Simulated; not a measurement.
# Na: a listed cell, distorted in several ways, part 2 of 2

A set of self-consistent runs on Na under random distortions, further strains and shifts, distortions that keep the symmetry, other functionals, to map its energy surface near the listed cell.

DFT PBEsol, scalar-relativistic, plane waves, PAW. Earlier steps stand in the parts before.

## Step 7: Random moves and strain, cell strained

What differs from the listed cell: strain xx, yy, zz, yz, xz, xy = -2.0, -3.8, -5.2, -0.7, +0.7, -3.0 %.

Contents of input.yaml:

```yaml
crystal:
  lattice:
    - [-2.124339525, 2.08527165, 1.977639125]
    - [2.152375225, -2.1147049, 2.035108075]
    - [1.997289525, 1.9876549, -2.007072375]
  atoms:
    - { symbol: Na, position: [0.0, 0.0, 0.0] }
basis:
  ecutwfc: 420
kpoints:
  mp_grid: { grid: [14, 12, 14] }
hamiltonian:
  xc: pbesol
scf:
  occupations: { method: gaussian, width: 0.1 }
output:
  forces: true
  stress: true
  eigenvalues: true
```

On the command line:

```console
$ dft run input.yaml --threads 1 --pin off --max-ram 1331MiB --backend cpu --events-out ev --progress --plain --runs-dir out
```

The log of the run, cut to the lines that bear on the results:

```text
Warning: RAYON_NUM_THREADS=1 ignored (pool sized by the plan → 1); use --threads N
[...]
Pseudopotentials: kind: paw
Pseudopotential: Na, paw, valence charge 9, recommended cutoff 420 eV (normal), Na.paw
Functional definition: PBEsol
[...]
Crystal: 1 atoms, lattice volume = 33.875 Å³
Basis set: ecut = 420 eV, 655 PW (Γ), exchange–correlation on 48×50×48 points (8 copies of the dense FFT grid, shifted against one another)
Bands: 9, of which v1, the nominal top of the filled ones, is band 5 counted from 1 (4 counted from 0)
Symmetry: 2 space group operations
Space group: P-1 (ITA 2), of the structure as read, at distance tolerance 3.2e-5 Å
k-points: 1180 of 2352
[...]
SCF iter   1: F=—  HF=-1475.863186 eV  |F-HF|=—  |Δ(HF+E_count)|=         —  Δρ=1.82e-3  dr2=4.89e-4  ethr=1.77e-3  ⟨swp⟩=4.9  Hψ=68153  notcnv=0
[...]
SCF iter   6: F=-1475.862613 eV  HF=-1475.862613 eV  |F-HF|=2.96e-10  |Δ(HF+E_count)|=   1.68e-8  Δρ=1.23e-6  dr2=1.66e-10  ethr=1.93e-10  ⟨swp⟩=3.1  Hψ=36808  notcnv=0
[...]
SCF converged after 6 iterations
Free energy (F): -1475.862613 eV
[...]
E sigma→0 (E₀):  -1475.861435 eV
Entropy (-TS):   -0.002355 eV (-2.355 meV/atom)
Fermi energy:    2.124579 eV
[...]
--- Forces (eV/Å), atoms counted from 1 ---
  atom   1  Na     0.00000000     0.00000000     0.00000000
[...]
--- Stress (GPa, compression-positive) ---
        0.575514       0.434315      -0.093139
        0.434315       0.642634       0.019720
       -0.093139       0.019720       0.657229
  P = ⅓ Tr σ = 0.6251 GPa (6.251 kbar)
--- Band table (eV; the first three rows and the last of 1180) ---
  k-point 0: bands = ["-50.5498", "-22.6124", "-22.6122", "-22.6116", "-1.3498", "13.7249", "14.3204", "14.7898", "15.0443"]
[...]
```

It took 35 s on 1 thread of an x86-64 CPU, shared host; peak memory 0.63 GiB.

## Step 8: Another functional, on a distorted cell: r2SCAN

What differs from the listed cell: strain xx, yy, zz, yz, xz, xy = +2.3, +2.3, +2.3, +0.0, +0.0, +0.0 %.

Contents of input.yaml:

```yaml
crystal:
  lattice:
    - [-2.16522845, 2.16522845, 2.16522845]
    - [2.16522845, -2.16522845, 2.16522845]
    - [2.16522845, 2.16522845, -2.16522845]
  atoms:
    - { symbol: Na, position: [0.0, 0.0, 0.0] }
basis:
  ecutwfc: 500
kpoints:
  mp_grid: { grid: [14, 14, 14] }
hamiltonian:
  xc: r2scan
scf:
  occupations: { method: gaussian, width: 0.1 }
output:
  forces: true
  stress: true
  eigenvalues: true
```

On the command line:

```console
$ dft run input.yaml --threads 1 --pin off --max-ram 1331MiB --backend cpu --events-out ev --progress --plain --runs-dir out
```

The log of the run, cut to the lines that bear on the results:

```text
Warning: RAYON_NUM_THREADS=1 ignored (pool sized by the plan → 1); use --threads N
[...]
Pseudopotentials: kind: paw
Pseudopotential: Na, paw, valence charge 9, recommended cutoff 500 eV (meta_gga), Na.paw
Functional definition: r2SCAN
[...]
Crystal: 1 atoms, lattice volume = 40.604 Å³
Basis set: ecut = 500 eV, 1055 PW (Γ), exchange–correlation on 120×120×120 points (64 copies of the dense FFT grid, shifted against one another)
Bands: 9, of which v1, the nominal top of the filled ones, is band 5 counted from 1 (4 counted from 0)
Symmetry: 48 space group operations
Space group: Im-3m (ITA 229), of the structure as read, at distance tolerance 3.4e-5 Å
k-points: 104 of 2744
[...]
SCF iter   1: F=—  HF=-1488.616547 eV  |F-HF|=—  |Δ(HF+E_count)|=         —  Δρ=6.98e-3  dr2=8.81e-3  dr2_τ=1.14e-4  ethr=1.77e-3  ⟨swp⟩=5.0  Hψ=6057  notcnv=0
[...]
SCF iter   6: F=-1488.610645 eV  HF=-1488.610644 eV  |F-HF|=7.59e-9  |Δ(HF+E_count)|=   2.87e-7  Δρ=4.50e-6  dr2=4.95e-9  dr2_τ=9.83e-10  ethr=1.11e-9  ⟨swp⟩=6.8  Hψ=4701  notcnv=0
[...]
SCF converged after 6 iterations
Free energy (F): -1488.610645 eV
[...]
E sigma→0 (E₀):  -1488.609123 eV
Entropy (-TS):   -0.003044 eV (-3.044 meV/atom)
Fermi energy:    1.365879 eV
[...]
--- Forces (eV/Å), atoms counted from 1 ---
  atom   1  Na     0.00000000     0.00000000     0.00000000
[...]
--- Stress (GPa, compression-positive) ---
       -0.501397       0.000000      -0.000000
       -0.000000      -0.501397       0.000000
       -0.000000      -0.000000      -0.501397
  P = ⅓ Tr σ = -0.5014 GPa (-5.014 kbar)
--- Band table (eV; the first three rows and the last of 104) ---
  k-point 0: bands = ["-54.2036", "-24.5994", "-24.5994", "-24.5994", "-1.9169", "13.4117", "13.4117", "13.4117", "14.5059"]
[...]
```

Wall time 8.2 s (1 thread of an x86-64 CPU, shared host); peak memory 0.44 GiB.

## Step 9: A distortion that keeps the symmetry

Against the listed cell: strain xx, yy, zz, yz, xz, xy = -2.8, -2.8, -2.8, +0.0, +0.0, +0.0 %.

Contents of input.yaml:

```yaml
crystal:
  lattice:
    - [-2.05732065, 2.05732065, 2.05732065]
    - [2.05732065, -2.05732065, 2.05732065]
    - [2.05732065, 2.05732065, -2.05732065]
  atoms:
    - { symbol: Na, position: [0.0, 0.0, 0.0] }
basis:
  ecutwfc: 420
kpoints:
  mp_grid: { grid: [14, 14, 14] }
hamiltonian:
  xc: pbesol
scf:
  occupations: { method: gaussian, width: 0.1 }
output:
  forces: true
  stress: true
  eigenvalues: true
  populations: true
```

On the command line:

```console
$ dft run input.yaml --threads 1 --pin off --max-ram 1331MiB --backend cpu --events-out ev --progress --plain --runs-dir out
```

The log of the run, cut to the lines that bear on the results:

```text
Warning: RAYON_NUM_THREADS=1 ignored (pool sized by the plan → 1); use --threads N
[...]
Pseudopotentials: kind: paw
Pseudopotential: Na, paw, valence charge 9, recommended cutoff 420 eV (normal), Na.paw
Functional definition: PBEsol
[...]
Crystal: 1 atoms, lattice volume = 34.831 Å³
Basis set: ecut = 420 eV, 675 PW (Γ), exchange–correlation on 48×48×48 points (8 copies of the dense FFT grid, shifted against one another)
Bands: 9, of which v1, the nominal top of the filled ones, is band 5 counted from 1 (4 counted from 0)
Symmetry: 48 space group operations
Space group: Im-3m (ITA 229), of the structure as read, at distance tolerance 3.3e-5 Å
k-points: 104 of 2744
[...]
SCF iter   1: F=—  HF=-1475.869345 eV  |F-HF|=—  |Δ(HF+E_count)|=         —  Δρ=1.77e-3  dr2=4.80e-4  ethr=1.77e-3  ⟨swp⟩=5.0  Hψ=5984  notcnv=0
[...]
SCF iter   6: F=-1475.868784 eV  HF=-1475.868784 eV  |F-HF|=1.19e-8  |Δ(HF+E_count)|=   7.48e-8  Δρ=8.73e-6  dr2=1.04e-8  ethr=1.11e-9  ⟨swp⟩=4.9  Hψ=3463  notcnv=0
[...]
SCF converged after 6 iterations
Free energy (F): -1475.868784 eV
[...]
E sigma→0 (E₀):  -1475.867294 eV
Entropy (-TS):   -0.002980 eV (-2.980 meV/atom)
Fermi energy:    1.962126 eV
[...]
--- Forces (eV/Å), atoms counted from 1 ---
  atom   1  Na     0.00000000    -0.00000000    -0.00000000
[...]
--- Stress (GPa, compression-positive) ---
        0.346761       0.000000      -0.000000
       -0.000000       0.346761       0.000000
       -0.000000       0.000000       0.346761
  P = ⅓ Tr σ = 0.3468 GPa (3.468 kbar)
--- Band table (eV; the first three rows and the last of 104) ---
  k-point 0: bands = ["-50.6905", "-22.7546", "-22.7546", "-22.7546", "-1.4167", "14.1105", "14.1105", "14.1105", "15.1606"]
[...]
--- Löwdin populations: 1 site ---
  site symbol       q [e]
     0     Na      8.9645
  spilling = 0.003941 (of n_electrons = 9.000000)
```

Wall time 4.7 s (1 thread of an x86-64 CPU, shared host); peak memory 0.31 GiB.

Per atom:

```
atom  Löwdin electrons
 Na1              8.96
```

## Step 10: A change within the space group

Against the listed cell: strain xx, yy, zz, yz, xz, xy = -2.0, -2.0, -2.0, +0.0, +0.0, +0.0 %.

Changes to input.yaml since step 9:

```diff
@@ -2,5 +2,5 @@
   lattice:
-    - [-2.05732065, 2.05732065, 2.05732065]
-    - [2.05732065, -2.05732065, 2.05732065]
-    - [2.05732065, 2.05732065, -2.05732065]
+    - [-2.074281825, 2.074281825, 2.074281825]
+    - [2.074281825, -2.074281825, 2.074281825]
+    - [2.074281825, 2.074281825, -2.074281825]
   atoms:
```

On the command line:

```console
$ dft run input.yaml --threads 1 --pin off --max-ram 1331MiB --backend cpu --events-out ev --progress --plain --runs-dir out
```

The log of the run, cut to the lines that bear on the results:

```text
Warning: RAYON_NUM_THREADS=1 ignored (pool sized by the plan → 1); use --threads N
[...]
Pseudopotentials: kind: paw
Pseudopotential: Na, paw, valence charge 9, recommended cutoff 420 eV (normal), Na.paw
Functional definition: PBEsol
[...]
Crystal: 1 atoms, lattice volume = 35.700 Å³
Basis set: ecut = 420 eV, 683 PW (Γ), exchange–correlation on 50×50×50 points (8 copies of the dense FFT grid, shifted against one another)
Bands: 9, of which v1, the nominal top of the filled ones, is band 5 counted from 1 (4 counted from 0)
Symmetry: 48 space group operations
Space group: Im-3m (ITA 229), of the structure as read, at distance tolerance 3.3e-5 Å
k-points: 104 of 2744
[...]
SCF iter   1: F=—  HF=-1475.870615 eV  |F-HF|=—  |Δ(HF+E_count)|=         —  Δρ=1.71e-3  dr2=4.66e-4  ethr=1.77e-3  ⟨swp⟩=5.0  Hψ=5971  notcnv=0
[...]
SCF iter   6: F=-1475.870070 eV  HF=-1475.870070 eV  |F-HF|=1.36e-8  |Δ(HF+E_count)|=   6.00e-8  Δρ=9.35e-6  dr2=1.26e-8  ethr=1.11e-9  ⟨swp⟩=4.9  Hψ=3398  notcnv=0
[...]
SCF converged after 6 iterations
Free energy (F): -1475.870070 eV
[...]
E sigma→0 (E₀):  -1475.868568 eV
Entropy (-TS):   -0.003003 eV (-3.003 meV/atom)
Fermi energy:    1.852526 eV
[...]
--- Forces (eV/Å), atoms counted from 1 ---
  atom   1  Na    -0.00000000     0.00000000     0.00000000
[...]
--- Stress (GPa, compression-positive) ---
        0.131478      -0.000000       0.000000
       -0.000000       0.131478       0.000000
       -0.000000       0.000000       0.131478
  P = ⅓ Tr σ = 0.1315 GPa (1.315 kbar)
--- Band table (eV; the first three rows and the last of 104) ---
  k-point 0: bands = ["-50.8173", "-22.8825", "-22.8825", "-22.8825", "-1.4732", "13.8379", "13.8379", "13.8379", "14.8723"]
[...]
--- Löwdin populations: 1 site ---
  site symbol       q [e]
     0     Na      8.9643
  spilling = 0.003968 (of n_electrons = 9.000000)
```

It took 4.5 s on 1 thread of an x86-64 CPU, shared host; peak memory 0.31 GiB.

Site by site:

```
atom  Löwdin electrons
 Na1              8.96
```

## Step 11: Results

This closing draws on all 2 parts.

```
step                                             case  energy (meV/atom)  pressure (GPa)  largest force (eV/Å)  gap on the mesh (eV)
   2             a distortion that keeps the symmetry               +0.0            -1.1                  0.00                  0.00
   3     another functional, on a distorted cell: PBE                n/a             0.0                  0.00                  0.00
   4                  a change within the space group              -24.4            -0.5                  0.00                  0.00
   5                  a change within the space group              -27.2             0.4                  0.00                  0.00
   6             a distortion that keeps the symmetry              -0.5*            -1.0                  0.00                  0.00
   7           random moves and strain, cell strained             -21.6*             0.6                  0.00                  0.00
   8  another functional, on a distorted cell: r2SCAN                n/a            -0.5                  0.00                  0.00
   9             a distortion that keeps the symmetry              -27.5             0.3                  0.00                  0.00
  10                  a change within the space group              -28.7             0.1                  0.00                  0.00
```

Energies are counted from step 2, with the smearing taken to zero; a star marks another k mesh, which can shift energies by itself, so starred rows don't rank against the others. Other atoms or functionals have another zero of energy (n/a). A gap of 0.00 means none on the mesh at this level.

In words: With one atom in the cell, moving it shifts the whole crystal, so no force arises from that. The distorted cells of the listed formula and level show no gap on the mesh.
